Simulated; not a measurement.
**InGaAs2: other elements on the same sites**

Aim: put other elements on the sites of InGaAs2 (Ga → B, In → Tl), relax each crystal within the symmetry of the start, and see how size, gap and stability follow.

Computed with an electronic-structure code (DFT r2SCAN, scalar-relativistic, plane waves, PAW, unless a step's input says otherwise).

2 further runs of the same task are left out: 2 set aside as unsound or not needed.

## 1. The starting structure

The structure is trigonal, space group R3m (No. 160). Conventional cell: a = 4.163 Å, b = 4.163 Å, c = 20.480 Å, α = 90.00°, β = 90.00°, γ = 120.00°. Around In (site symmetry 3m) lie 4 As at 2.59 to 2.64 Å. Ga (site symmetry 3m) has 4 As at 2.45 to 2.52 Å as nearest neighbours. As (site symmetry 3m) is surrounded by 1 Ga at 2.45 Å and 3 In at 2.59 Å. As (site symmetry 3m) is surrounded by 3 Ga at 2.52 Å and 1 In at 2.64 Å.

Coordinates:

```xyz
4
Lattice="2.0817 1.2019 6.8267 -2.0817 1.2019 6.8267 0.0000 -2.4037 6.8267" Properties=species:S:1:pos:R:3 pbc="T T T"
In    0.0000    0.0000   12.7888
Ga    0.0000    0.0000    2.5564
As    0.0000    0.0000    0.1091
As    0.0000    0.0000   10.1458
```

It goes back to an entry of the Materials Project, which need not be the stable form.

This cell was relaxed beforehand with the same method: volume 25.62 Å³/atom, gap on the mesh 0.12 eV.

## 2. Seeking the band edges

The input, input.yaml:

```yaml
crystal:
  lattice:
    - [2.0816903671, 1.2018644938, 6.8267080983]
    - [-2.0816903671, 1.2018644938, 6.8267080983]
    - [0.0, -2.4037289876, 6.8267080983]
  atoms:
    - { symbol: In, position: [0.6244506564, 0.6244506564, 0.6244506564] }
    - { symbol: Ga, position: [0.1248256548, 0.1248256548, 0.1248256548] }
    - { symbol: As, position: [0.005326808, 0.005326808, 0.005326808] }
    - { symbol: As, position: [0.4953978808, 0.4953978808, 0.4953978808] }
basis:
  ecutwfc: 500
kpoints:
  mp_grid: { grid: [12, 12, 12] }
  band_path: { path: [VBM, CBM], npoints: 2 }
hamiltonian:
  xc: r2scan
scf:
  occupations: { method: gaussian, width: 0.01 }
output:
  forces: true
  stress: true
  eigenvalues: true
checkpoint:
  read: start.run
  write: ck
  compress: false
  write_wavefunctions: false
  write_every: 100000
```

Started as:

```sh
dft run input.yaml --threads 1 --pin off --max-ram 2560MiB --backend cpu --events-out ev --progress --plain --runs-dir out
```

What it wrote, shortened:

```text
[...]
SCF converged after 2 iterations
Free energy (F): -19132.800829 eV
[...]
E sigma→0 (E₀):  -19132.800829 eV
Fermi energy:    7.653697 eV
[...]
--- Forces (eV/Å), atoms counted from 1 ---
  atom   1  In    -0.00000000    -0.00000000     0.00100195
  atom   2  Ga    -0.00000000    -0.00000000    -0.00072405
  atom   3  As     0.00000000     0.00000000    -0.00012621
  atom   4  As     0.00000000    -0.00000000    -0.00015197
[...]
--- Stress (GPa, compression-positive) ---
       -0.007328       0.000000       0.000000
        0.000000      -0.007328      -0.000000
        0.000000      -0.000000      -0.011539
  P = ⅓ Tr σ = -0.0087 GPa (-0.087 kbar)
--- Band table (eV; the first three rows and the last of 189) ---
[...]
```

It took 2 min on 1 thread of Oxide Virtual Turin-like (Zen 5), shared host; peak memory 1 GiB.

start.run is the saved state of the run that this one goes on from.

The edges found: valence top at (0.000, 0.000, 0.000), conduction bottom at (0.000, 0.000, 0.000), gap 0.116 eV.

## 3. Swap Ga → B, In → Tl

TlBAs2 starts from the relaxed positions of InGaAs2, with all lengths scaled by 0.953, a guess from tabulated radii.

## 4. Probe: one point at the start (TlBAs2)

The input, input.yaml:

```yaml
crystal:
  lattice:
    - [1.9842911099, 1.1456310065, 6.5072963797]
    - [-1.9842911099, 1.1456310065, 6.5072963797]
    - [0.0, -2.2912620129, 6.5072963797]
  atoms:
    - { symbol: Tl, position: [0.6244506564, 0.6244506564, 0.6244506564] }
    - { symbol: B, position: [0.1248256548, 0.1248256548, 0.1248256548] }
    - { symbol: As, position: [0.005326808, 0.005326808, 0.005326808] }
    - { symbol: As, position: [0.4953978808, 0.4953978808, 0.4953978808] }
basis:
  ecutwfc: 500
kpoints:
  mp_grid: { grid: [6, 6, 6] }
hamiltonian:
  xc: r2scan
scf:
  occupations: { method: gaussian, width: 0.1 }
output:
  forces: true
  stress: true
  eigenvalues: true
```

Started as:

```sh
dft run input.yaml --threads 1 --pin off --max-ram 2560MiB --backend cpu --events-out ev --progress --plain --runs-dir out
```

What it wrote, shortened:

```text
Warning: RAYON_NUM_THREADS=1 ignored (pool sized by the plan → 1); use --threads N
[...]
Pseudopotentials: kind: paw
Pseudopotential: Tl, paw, valence charge 13, recommended cutoff 500 eV (meta_gga), Tl.paw
Pseudopotential: B, paw, valence charge 3, recommended cutoff 500 eV (meta_gga), B.paw
Pseudopotential: As, paw, valence charge 15, recommended cutoff 500 eV (meta_gga), As.paw
Functional definition: r2SCAN
[...]
Crystal: 4 atoms, lattice volume = 88.757 Å³
[...]
--- Forces (eV/Å), atoms counted from 1 ---
  atom   1  Tl    -0.00000000    -0.00000000    -0.34312567
  atom   2  B     -0.00000000    -0.00000000    -0.62224748
  atom   3  As     0.00000000     0.00000000     3.46053295
  atom   4  As    -0.00000000    -0.00000000    -2.49516861
[...]
--- Stress (GPa, compression-positive) ---
        2.287898       0.000000       0.000000
        0.000000       2.287898      -0.000000
        0.000000      -0.000000       0.233268
  P = ⅓ Tr σ = 1.6030 GPa (16.030 kbar)
--- Band table (eV; the first three rows and the last of 32) ---
[...]
```

Run time: 21 s. Hardware: 1 thread of Oxide Virtual Turin-like (Zen 5), shared host; peak memory 0.6 GiB.

The probe gives pressure 1.6 GPa, largest force 3.46 eV/Å, gap on this mesh none (metal). Stress or forces are large, so a loose relaxation on a coarse mesh comes first.

[end of part 1 of 3]
